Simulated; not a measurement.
# SnSe2: Wannier functions and tight-binding models, part 2 of 4

Where do the localised orbitals of SnSe2 sit, how far are they spread, and how do the settings change that? The runs, in order: PBE, anion s p, 6×6×4; PBE, anion s p, 6×6×2; PBE, anion s p, 12×12×4; PBE, anion p, 6×6×4; PBE, all s p, disentangled, 6×6×4; PBE, cation s and anion p, disentangled, 6×6×4; r2SCAN, anion s p, 6×6×4; r2SCAN, cation s and anion p, disentangled, 6×6×4; r2SCAN, all s p, disentangled, 6×6×4; HSE06, anion s p, 6×6×4; HSE06, anion p, 6×6×4 (level, trial orbitals, Wannier mesh).

Plane waves, PAW; no spin-orbit coupling unless a run is so named. Earlier steps stand in the parts before.

**5. PBE, anion p, 6×6×4**

File input.yaml:

```yaml
crystal:
  lattice:
    - [3.8251638426, 0.0, 0.0]
    - [-1.9125819213, 3.3126890613, 0.0]
    - [0.0, 0.0, 6.2270560849]
  atoms:
    - { symbol: Sn, position: [0.0, 0.0, 0.0] }
    - { symbol: Se, position: [0.3333333333, 0.6666666667, 0.2530760455] }
    - { symbol: Se, position: [0.6666666667, 0.3333333333, 0.7469239545] }
kpoints:
  mp_grid: { grid: [6, 6, 4] }
  band_path:
    path:
      - [[0.0, 0.0, 0.0], [0.5, 4.364904629449e-17, 6.875310488321e-18], [0.3333333333333, 0.3333333333333, 4.583540325547e-18], [0.0, 0.0, 0.0], [-8.590967314973e-35, 4.406000089684e-35, 0.5], [0.5, 4.298744022052e-17, 0.5], [0.3333333333333, 0.3333333333333, 0.5], [-8.590967314973e-35, 4.406000089684e-35, 0.5]]
      - [[0.5, 4.298744022052e-17, 0.5], [0.5, 4.364904629449e-17, 6.875310488321e-18]]
      - [[0.3333333333333, 0.3333333333333, 0.5], [0.3333333333333, 0.3333333333333, 4.583540325547e-18]]
    npoints: 10
hamiltonian:
  xc: pbe
scf:
  occupations: { method: fixed }
  n_extra_bands: 6
output:
  forces: false
  stress: false
  eigenvalues: true
  wannier:
    kmesh: [6, 6, 4]
    projections: [{ species: Se, l: p, shell: 4 }]
    minimise: true
    write_hr: true
    conv_tol: 1.0e-08
    max_iter: 3000
```

Launch:

```sh
dft run input.yaml --threads 4 --pin off --max-ram 3686MiB --backend cpu --events-out ev --progress --plain --runs-dir out
```

What it wrote:

```text
Warning: RAYON_NUM_THREADS=4 ignored (pool sized by the plan → 4); use --threads N
scf.n_extra_bands = 6 over 23 filled bands (N_el = 46.0): the run solves 29 bands
Engine: dft, aarch64-unknown-linux-gnu
Pseudopotentials: kind: paw
Pseudopotential: Sn, paw, valence charge 14, recommended cutoff 420 eV (normal), Sn.paw
Pseudopotential: Se, paw, valence charge 16, recommended cutoff 420 eV (normal), Se.paw
Functional definition: PBE
  parameter kappa = 0.804
  parameter beta = 0.06672455060314922
  exchange = pbe_x(kappa = kappa, mu = beta*pi^2/3)
  correlation = pbe_c(beta = beta)
Crystal: 3 atoms, lattice volume = 78.907 Å³
Basis set: ecut = 420 eV, 1545 PW (Γ)
Bands: 29, of which v1, the nominal top of the filled ones, is band 23 counted from 1 (22 counted from 0)
Symmetry: 12 space group operations
Space group: P-3m1 (ITA 164), of the structure as read, at distance tolerance 4.3e-5 Å
k-points: 24 of 144
Non-local potential: Sn, projectors of the file, l = 0: 2, l = 1: 2, l = 2: 2, l = 3: 2
Non-local potential: Se, projectors of the file, l = 0: 2, l = 1: 2, l = 2: 3, l = 3: 1
PAW form: soft (Blöchl's): semilocal exchange-correlation on the pseudo side does not see the compensation charge
PAW one-centre angular grid: Sn, 590 points (default); XC on 64 Gauss nodes
PAW one-centre angular grid: Se, 590 points (default); XC on 64 Gauss nodes
Initial density: superposition of atomic densities (neutral atoms: chi_scale 0, normalization atom), corrected by the library's trained network
Initial wavefunctions: pseudopotential atomic-orbital guess
Functional: x = pbe(κ = 0.804, μ = 0.2195149727645171), c = pbe(β = 0.06672455060314922)
SCF iter   1: F=—  HF=-16963.338683 eV  |F-HF|=—  |Δ(HF+E_count)|=         —  Δρ=1.59e-3  dr2=3.24e-3  ethr=1.77e-3  ⟨swp⟩=5.0  Hψ=2525  notcnv=0  defer=90
preconditioner: auto → Resta (q_TF=auto, 2.494 Å⁻¹)  ε∞=2.6  [insulator: Δε(μ)=0.799 eV  Ē_g=16.692 eV  n_scr=22 (ndim 8)  ℏωp=21.3 eV  f_vac=0.078  ε∞_Penn≈2.6]
SCF iter   2: F=—  HF=-16963.337408 eV  |F-HF|=—  |Δ(HF+E_count)|=   1.28e-3  Δρ=6.90e-4  dr2=2.29e-4  ethr=7.05e-6  ⟨swp⟩=3.0  Hψ=1465  notcnv=0  defer=93
SCF iter   3: F=—  HF=-16963.337503 eV  |F-HF|=—  |Δ(HF+E_count)|=   9.47e-5  Δρ=3.61e-4  dr2=5.59e-5  ethr=4.97e-7  ⟨swp⟩=2.0  Hψ=1264  notcnv=0  defer=93
SCF iter   4: F=—  HF=-16963.337556 eV  |F-HF|=—  |Δ(HF+E_count)|=   5.30e-5  Δρ=9.05e-5  dr2=4.09e-6  ethr=1.21e-7  ⟨swp⟩=2.0  Hψ=854  notcnv=0  defer=44
SCF iter   5: F=—  HF=-16963.337560 eV  |F-HF|=—  |Δ(HF+E_count)|=   4.46e-6  Δρ=1.71e-5  dr2=2.54e-7  ethr=8.90e-9  ⟨swp⟩=3.0  Hψ=1197  notcnv=0  defer=52
SCF iter   6: F=-16963.337561 eV  HF=-16963.337561 eV  |F-HF|=3.45e-8  |Δ(HF+E_count)|=   3.48e-7  Δρ=5.39e-6  dr2=2.89e-8  ethr=2.17e-10  ⟨swp⟩=8.8  Hψ=3275  notcnv=0
SCF 1 converged in 6 iterations: F = -16963.337561 eV  dr2 = 2.89e-8
NSCF: frozen V_eff on 93 k-points
NSCF: frozen V_eff on 27 k-points
the Wannier pass solved 27 of the 144 points of its mesh, and has the states at the others by symmetry: states obtained by the crystal's operations at points that were solved too leave a residual of 2.77e-13 eV (read by the count's bands and the next), within 1.11e-5 eV
NSCF: frozen V_eff on 27 k-points
the Wannier pass solved 27 of the 144 points of its mesh, and has the states at the others by symmetry: states obtained by the crystal's operations at points that were solved too leave a residual of 3.97e-13 eV (read by the count's bands and the next), within 1.11e-5 eV
SCF converged after 6 iterations
Free energy (F): -16963.337561 eV
Harris-Foulkes:  -16963.337561 eV  (|F-HF|=3.45e-8)
Internal energy: -16963.337561 eV  (E = F + TS)
E sigma→0 (E₀):  -16963.337561 eV
Fermi energy:    7.749223 eV
--- Per-component energies (eV) ---
  E_band       = -870.170700
  E_kinetic    = 424.986444
  E_local      = -6107.308078  (includes V_loc(G=0)·N_el)
  E_nonlocal   = -1222.412725
  E_hartree    = 3125.403612
  E_xc         = -589.819893
  E_vxc        = -291.312966  (∫ρ·V_xc dr)
  E_paw        = -7963.778469  (= ΣΔE_a)
  E_vpaw       = 75.074631  (= ΣTr[D̂ρ^β])
  E_aug_tail   = -0.001229  (compensation charges beyond the density's cutoff)
  E_ewald      = -4630.407223
  E_smearing   = -0.000000  (= −TS)
  E_closure    = -0.000000  (closes the sum)
  Σ components = -16963.337561   (vs F -16963.337561, Δ=0.00e0)
--- Band table (eV; the first three rows and the last of 24) ---
  k-point 0: bands = ["-38.9771", "-38.9771", "-38.9771", "-38.9771", "-38.9526", "-38.9526", "-38.9521", "-38.9521", "-38.9429", "-38.9427", "-13.4272", "-13.4272", "-13.3921", "-13.3799", "-13.3799", "-5.9711", "-4.3493", "1.6706", "7.2343", "7.2343", "7.5027", "7.5027", "7.6764", "8.8080", "10.8711", "12.4532", "12.4532", "15.8475", "16.8031"]
  k-point 1: bands = ["-38.9771", "-38.9771", "-38.9771", "-38.9771", "-38.9525", "-38.9525", "-38.9522", "-38.9522", "-38.9428", "-38.9427", "-13.4272", "-13.4272", "-13.3920", "-13.3799", "-13.3799", "-5.8902", "-4.5114", "2.0524", "6.5518", "7.1759", "7.1759", "7.5906", "7.5906", "9.6880", "10.8557", "12.3206", "12.3206", "15.9893", "16.4884"]
  k-point 2: bands = ["-38.9771", "-38.9771", "-38.9771", "-38.9771", "-38.9524", "-38.9524", "-38.9523", "-38.9523", "-38.9428", "-38.9427", "-13.4272", "-13.4272", "-13.3919", "-13.3799", "-13.3799", "-5.7904", "-4.6877", "2.5297", "5.7074", "7.1358", "7.1358", "7.6611", "7.6611", "10.2442", "10.7827", "12.1948", "12.1948", "15.7343", "16.2570"]
  k-point 23: bands = ["-38.9768", "-38.9768", "-38.9768", "-38.9768", "-38.9525", "-38.9525", "-38.9525", "-38.9524", "-38.9424", "-38.9424", "-13.4429", "-13.4429", "-13.3795", "-13.3795", "-13.3615", "-3.9639", "-3.9639", "0.5875", "3.7444", "3.7444", "4.2019", "7.3966", "7.3966", "10.1239", "12.3290", "12.3290", "13.8430", "16.0999", "16.9480"]
Wannier search: line search 1 of at most 3000: gauge-dependent spread (as the search counts it) 1.4210710 Å², largest recent change 1.6e-1 Å² and fall left 4.8e-3 Å² against conv_tol 1.0e-8 Å², 0 stops escaped
```

Run time: 4.5 s. Hardware: 4 threads of Arm Neoverse V2, shared host; peak memory 0.41 GiB.

wannier.win, as written (k points left out):

```
! dft wannier90 interface
! projections by site (counted from 0) and shell: 1 4P, 2 4P
! states of the run's bands (counted from 1): 19-24
! their least projectability: 0.2511
num_bands = 6
num_wann  = 6
num_iter  = 2000
conv_tol = 1e-8
conv_window = 5
guiding_centres = true
write_hr = true

begin unit_cell_cart
Ang
  3.8251638425830836  0.0  0.0
  -1.9125819212915418  3.31268906131465  0.0
  0.0  0.0  6.2270560849
end unit_cell_cart

begin atoms_frac
Sn  0.0  0.0  0.0
Se  0.3333333333333333  0.6666666666666666  0.2530760455
Se  0.6666666666666666  0.3333333333333333  0.7469239545
end atoms_frac

mp_grid = 6 6 4
```

wannier.win names the bands that the functions span: 19-24 (counted from 1; 23 are filled).

The head of wannier.spreads.toml:

```toml
omega_i_ang2 = 20.72844777012267
omega_d_ang2 = 0.011263273465922069
omega_od_ang2 = 0.8628167842227112
omega_total_ang2 = 21.602527827811304
least_projectability = 0.25106960500040704
b_vectors_match_mmn = true
n_iter = 23
converged = true
rejected_fitted_steps = 0
```

The functions (centres in Å, on-site energies from the top of the filled bands):

```
n       x      y      z  spread (Å²)  on-site (eV)  nearest atoms  distance (Å)
1  -0.304  2.384  1.228        3.600        -1.350            Se2          0.49
2   0.304  2.384  1.228        3.600        -1.350            Se2          0.49
3   0.000  1.857  1.228        3.600        -1.350            Se2          0.49
4   2.217  0.929  4.999        3.600        -1.350            Se3          0.49
5   1.608  0.929  4.999        3.600        -1.350            Se3          0.49
6   1.913  1.456  4.999        3.600        -1.350            Se3          0.49
```

The largest hoppings ⟨m, 0|H|n, R⟩, one of each Hermitian pair (signs follow the phases of the functions):

```
m  n       R  distance (Å)  t (eV)
2  5  1 1 -1          4.45  -1.253
4  1  1 -1 1          4.45  -1.253
6  3   1 1 1          4.45  -1.253
6  4   0 1 0          3.22   0.438
4  5   1 0 0          3.22  -0.438
6  5   1 1 0          3.22  -0.438
2  3   1 1 0          3.22  -0.438
2  1   1 0 0          3.22  -0.438
```

Interpolated bands at the corners of the path, eV from the top of the filled bands:

```
point     e1     e2     e3     e4     e5    e6
    Γ  -0.56  -0.56  -0.29  -0.29  -0.12  1.01
    M  -4.32  -2.88  -2.46  -1.25  -0.26  1.16
    K  -3.54  -3.54  -3.22  -1.54  -1.54  1.25
    Γ  -0.56  -0.56  -0.29  -0.29  -0.12  1.01
    A  -2.09  -0.66  -0.66  -0.13  -0.13  2.45
    L  -4.76  -2.29  -1.99  -0.83  -0.66  0.74
    H  -4.05  -4.05  -3.59  -0.40  -0.40  2.33
    A  -2.09  -0.66  -0.66  -0.13  -0.13  2.45
    L  -4.76  -2.29  -1.99  -0.83  -0.66  0.74
    M  -4.32  -2.88  -2.46  -1.25  -0.26  1.16
    H  -4.05  -4.05  -3.59  -0.40  -0.40  2.33
    K  -3.54  -3.54  -3.22  -1.54  -1.54  1.25
```

Along the path each interpolated band stays within 0.04, 0.03, 0.03, 0.04, 0.02, 0.10 eV of the nearest computed level, from the lowest band up.

The least projectability is 0.25: some state is hardly reached by the trial orbitals.

**6. PBE, all s p, disentangled, 6×6×4**

input.yaml: that of step 5 with these lines changed.

```diff
@@ -21,3 +21,3 @@
   occupations: { method: fixed }
-  n_extra_bands: 6
+  n_extra_bands: 12
 output:
@@ -28,3 +28,7 @@
     kmesh: [6, 6, 4]
-    projections: [{ species: Se, l: p, shell: 4 }]
+    projections:
+      - { species: Se, l: s, shell: 4 }
+      - { species: Se, l: p, shell: 4 }
+      - { species: Sn, l: s, shell: 5 }
+      - { species: Sn, l: p, shell: 5 }
     minimise: true
@@ -33 +37,2 @@
     max_iter: 3000
+    disentanglement: { window: [-18.25, 24.54], frozen_window: [-0.25, 10.04] }
```

Launch:

```sh
dft run input.yaml --threads 4 --pin off --max-ram 3686MiB --backend cpu --events-out ev --progress --plain --runs-dir out
```

What it wrote:

```text
Warning: RAYON_NUM_THREADS=4 ignored (pool sized by the plan → 4); use --threads N
scf.n_extra_bands = 12 over 23 filled bands (N_el = 46.0): the run solves 35 bands
[... 9 set-up lines as earlier in the session ...]
Crystal: 3 atoms, lattice volume = 78.907 Å³
Basis set: ecut = 420 eV, 1545 PW (Γ)
Bands: 35, of which v1, the nominal top of the filled ones, is band 23 counted from 1 (22 counted from 0)
[... 2 set-up lines as earlier in the session ...]
k-points: 24 of 144
[... 8 set-up lines as earlier in the session ...]
SCF iter   1: F=—  HF=-16963.338691 eV  |F-HF|=—  |Δ(HF+E_count)|=         —  Δρ=1.62e-3  dr2=3.39e-3  ethr=1.77e-3  ⟨swp⟩=5.0  Hψ=2958  notcnv=0  defer=229
preconditioner: auto → Resta (q_TF=auto, 2.494 Å⁻¹)  ε∞=2.2  [insulator: Δε(μ)=0.799 eV  Ē_g=19.839 eV  n_scr=22 (ndim 8)  ℏωp=21.3 eV  f_vac=0.078  ε∞_Penn≈2.2]
SCF iter   2: F=—  HF=-16963.337430 eV  |F-HF|=—  |Δ(HF+E_count)|=   1.26e-3  Δρ=6.81e-4  dr2=2.78e-4  ethr=7.36e-6  ⟨swp⟩=3.0  Hψ=1599  notcnv=0  defer=237
SCF iter   3: F=—  HF=-16963.337495 eV  |F-HF|=—  |Δ(HF+E_count)|=   6.46e-5  Δρ=3.80e-4  dr2=6.19e-5  ethr=6.04e-7  ⟨swp⟩=2.2  Hψ=1255  notcnv=0  defer=237
SCF iter   4: F=—  HF=-16963.337557 eV  |F-HF|=—  |Δ(HF+E_count)|=   6.22e-5  Δρ=8.09e-5  dr2=3.49e-6  ethr=1.34e-7  ⟨swp⟩=2.0  Hψ=890  notcnv=0  defer=194
SCF iter   5: F=—  HF=-16963.337560 eV  |F-HF|=—  |Δ(HF+E_count)|=   3.05e-6  Δρ=1.44e-5  dr2=1.79e-7  ethr=7.59e-9  ⟨swp⟩=2.8  Hψ=1079  notcnv=0  defer=199
SCF iter   6: F=-16963.337561 eV  HF=-16963.337561 eV  |F-HF|=3.64e-8  |Δ(HF+E_count)|=   1.88e-7  Δρ=5.61e-6  dr2=2.40e-8  ethr=2.17e-10  ⟨swp⟩=10.6  Hψ=4605  notcnv=0
SCF 1 converged in 6 iterations: F = -16963.337561 eV  dr2 = 2.40e-8
NSCF: frozen V_eff on 93 k-points
NSCF: frozen V_eff on 27 k-points
the Wannier pass solved 27 of the 144 points of its mesh, and has the states at the others by symmetry: states obtained by the crystal's operations at points that were solved too leave a residual of 3.09e-13 eV (read by the count's bands and the next), within 1.11e-5 eV
NSCF: frozen V_eff on 27 k-points
the Wannier pass solved 27 of the 144 points of its mesh, and has the states at the others by symmetry: states obtained by the crystal's operations at points that were solved too leave a residual of 3.70e-13 eV (read by the count's bands and the next), within 1.11e-5 eV
SCF converged after 6 iterations
Free energy (F): -16963.337561 eV
Harris-Foulkes:  -16963.337561 eV  (|F-HF|=3.64e-8)
Internal energy: -16963.337561 eV  (E = F + TS)
E sigma→0 (E₀):  -16963.337561 eV
Fermi energy:    7.749224 eV
--- Per-component energies (eV) ---
  E_band       = -870.170183
  E_kinetic    = 424.986760
  E_local      = -6107.307748  (includes V_loc(G=0)·N_el)
  E_nonlocal   = -1222.413464
  E_hartree    = 3125.403105
  E_xc         = -589.819977
  E_vxc        = -291.313079  (∫ρ·V_xc dr)
  E_paw        = -7963.777784  (= ΣΔE_a)
  E_vpaw       = 75.074898  (= ΣTr[D̂ρ^β])
  E_aug_tail   = -0.001229  (compensation charges beyond the density's cutoff)
  E_ewald      = -4630.407223
  E_smearing   = -0.000000  (= −TS)
  E_closure    = 0.000000  (closes the sum)
  Σ components = -16963.337561   (vs F -16963.337561, Δ=0.00e0)
--- Band table (eV; the first three rows and the last of 24) ---
  k-point 0: bands = ["-38.9772", "-38.9772", "-38.9771", "-38.9771", "-38.9526", "-38.9526", "-38.9521", "-38.9521", "-38.9429", "-38.9427", "-13.4271", "-13.4271", "-13.3920", "-13.3798", "-13.3798", "-5.9711", "-4.3493", "1.6706", "7.2344", "7.2344", "7.5027", "7.5027", "7.6765", "8.8080", "10.8711", "12.4532", "12.4532", "15.8475", "16.8031", "16.8031", "17.2146", "17.9018", "18.5120", "18.5120", "19.1907"]
  k-point 1: bands = ["-38.9772", "-38.9772", "-38.9771", "-38.9771", "-38.9526", "-38.9526", "-38.9522", "-38.9522", "-38.9428", "-38.9427", "-13.4271", "-13.4271", "-13.3919", "-13.3798", "-13.3798", "-5.8902", "-4.5114", "2.0524", "6.5518", "7.1759", "7.1759", "7.5906", "7.5906", "9.6880", "10.8557", "12.3206", "12.3206", "15.9893", "16.4884", "16.4884", "16.6340", "18.3825", "19.1362", "19.1362", "19.2013"]
  k-point 2: bands = ["-38.9772", "-38.9772", "-38.9771", "-38.9771", "-38.9524", "-38.9524", "-38.9523", "-38.9523", "-38.9428", "-38.9427", "-13.4271", "-13.4271", "-13.3918", "-13.3798", "-13.3798", "-5.7904", "-4.6877", "2.5297", "5.7074", "7.1358", "7.1358", "7.6611", "7.6611", "10.2442", "10.7828", "12.1948", "12.1948", "15.7343", "16.2570", "16.2570", "16.8465", "18.4693", "19.0654", "20.2487", "20.2487"]
  k-point 23: bands = ["-38.9768", "-38.9768", "-38.9768", "-38.9768", "-38.9525", "-38.9525", "-38.9525", "-38.9524", "-38.9424", "-38.9424", "-13.4428", "-13.4428", "-13.3794", "-13.3794", "-13.3614", "-3.9639", "-3.9639", "0.5875", "3.7444", "3.7444", "4.2019", "7.3966", "7.3966", "10.1239", "12.3290", "12.3290", "13.8430", "16.1000", "16.9480", "16.9658", "16.9658", "18.8631", "18.8631", "22.7837", "22.7837"]
Wannier search: line search 1 of at most 3000: gauge-dependent spread (as the search counts it) 7.1382748 Å², largest recent change 1.8e0 Å² and fall left 5.8e-3 Å² against conv_tol 1.0e-8 Å², 0 stops escaped
WARN: <dir> 152 periodic images of 152 elements of H(R) lie 4.88e-4 to 1.95e-3 Å beyond their element's nearest image, near the 9.77e-4 Å window within which an element is shared among its images; whether they share it moves the interpolated H(k) by 3.6e-3 eV (Frobenius norm, root mean square over the Brillouin zone); at the model's own mesh points H(k) does not change
```

Run time: 7.9 s. Hardware: 4 threads of Arm Neoverse V2, shared host; peak memory 0.48 GiB.

wannier.win, as written (k points left out):

```
! dft wannier90 interface
! projections by site (counted from 0) and shell: 1 4S, 2 4S, 1 4P, 2 4P, 0 5S, 0 5P
! states of the run's bands (counted from 1): 1-10, 16-42
num_bands = 37
num_wann  = 12
num_iter  = 2000
conv_tol = 1e-8
conv_window = 5
dis_win_min = -18.25
dis_win_max = 24.54
dis_froz_min = -0.25
dis_froz_max = 10.04
dis_num_iter = 10000
guiding_centres = true
write_hr = true

begin unit_cell_cart
Ang
  3.8251638425830836  0.0  0.0
  -1.9125819212915418  3.31268906131465  0.0
  0.0  0.0  6.2270560849
end unit_cell_cart

begin atoms_frac
Sn  0.0  0.0  0.0
Se  0.3333333333333333  0.6666666666666666  0.2530760455
Se  0.6666666666666666  0.3333333333333333  0.7469239545
end atoms_frac

mp_grid = 6 6 4
```

The windows are typed on the program's own energy scale, on which the last band filled by count tops at 7.80 eV.

The head of wannier.spreads.toml:

```toml
omega_i_ang2 = 14.671147085208815
omega_d_ang2 = 0.017642300504472463
omega_od_ang2 = 3.234825432095077
omega_total_ang2 = 17.923614817808364
least_projectability = 0.8617711326191482
b_vectors_match_mmn = true
n_iter = 65
converged = true
rejected_fitted_steps = 1
dis_converged = true
dis_n_iter = 160
dis_n_moved = 0
dis_level_miss = 0.0028838440471040516
```

The functions (centres in Å, on-site energies from the top of the filled bands):

```
 n       x       y       z  spread (Å²)  on-site (eV)  nearest atoms  distance (Å)
 1   0.000   2.208   1.057        1.273        -3.413            Se2          0.52
 2   1.913   1.104   5.170        1.280        -3.384            Se3          0.52
 3   0.483   1.929   1.775        1.322        -2.868            Se2          0.59
 4  -0.483   1.929   1.775        1.322        -2.868            Se2          0.59
 5   0.000   2.767   1.775        1.321        -2.868            Se2          0.59
 6   1.429   1.383   4.452        1.319        -2.877            Se3          0.59
 7   2.396   1.383   4.452        1.319        -2.877            Se3          0.59
 8   1.913   0.546   4.452        1.319        -2.877            Se3          0.59
 9   0.486   0.342   0.207        1.866         0.526            Sn1          0.63
10   0.000   0.000  -0.627        1.850         0.614            Sn1          0.63
11  -0.539   0.250   0.207        1.866         0.526            Sn1          0.63
12   0.053  -0.592   0.207        1.866         0.526            Sn1          0.63
```

The largest hoppings ⟨m, 0|H|n, R⟩, one of each Hermitian pair (signs follow the phases of the functions):

```
 m   n      R  distance (Å)  t (eV)
 2   7  0 0 0          0.91  -2.890
 2   8  0 0 0          0.91   2.890
 2   6  0 0 0          0.91   2.890
 1   5  0 0 0          0.91  -2.884
 1   3  0 0 0          0.91  -2.884
 1   4  0 0 0          0.91   2.884
 3   4  0 0 0          0.97   2.621
 3   5  0 0 0          0.97  -2.621
 4   5  0 0 0          0.97   2.621
 7   8  0 0 0          0.97   2.613
 6   8  0 0 0          0.97  -2.613
 6   7  0 0 0          0.97   2.613
10  12  0 0 0          1.02  -2.064
10  11  0 0 0          1.02  -2.064
```

Interpolated bands at the corners of the path, eV from the top of the filled bands (the lowest 4 left out):

```
point     e5     e6     e7     e8    e9   e10   e11   e12
    Γ  -0.56  -0.29  -0.29  -0.12  1.01  3.78  4.81  4.81
    M  -2.88  -2.46  -1.25  -0.26  1.16  4.61  5.79  7.31
    K  -3.54  -3.22  -1.54  -1.54  1.25  6.64  6.64  7.10
    Γ  -0.56  -0.29  -0.29  -0.12  1.01  3.78  4.81  4.81
    A  -0.66  -0.66  -0.13  -0.13  2.47  3.43  4.64  4.64
    L  -2.29  -1.99  -0.83  -0.66  0.74  5.53  5.75  6.32
    H  -4.05  -3.59  -0.40  -0.40  2.33  5.45  5.45  6.25
    A  -0.66  -0.66  -0.13  -0.13  2.47  3.43  4.64  4.64
    L  -2.29  -1.99  -0.83  -0.66  0.74  5.53  5.75  6.32
    M  -2.88  -2.46  -1.25  -0.26  1.16  4.61  5.79  7.31
    H  -4.05  -3.59  -0.40  -0.40  2.33  5.45  5.45  6.25
    K  -3.54  -3.22  -1.54  -1.54  1.25  6.64  6.64  7.10
```

Along the path each interpolated band stays within 0.20, 0.16, 0.01, 0.01, 0.01, 0.01, 0.02, 0.02, 0.04, 0.73, 0.60, 0.77 eV of the nearest computed level, from the lowest band up; bands outside the frozen window needn't match, and between the mesh's points a coarse mesh lets the others stray too.

[end of part 2 of 4]
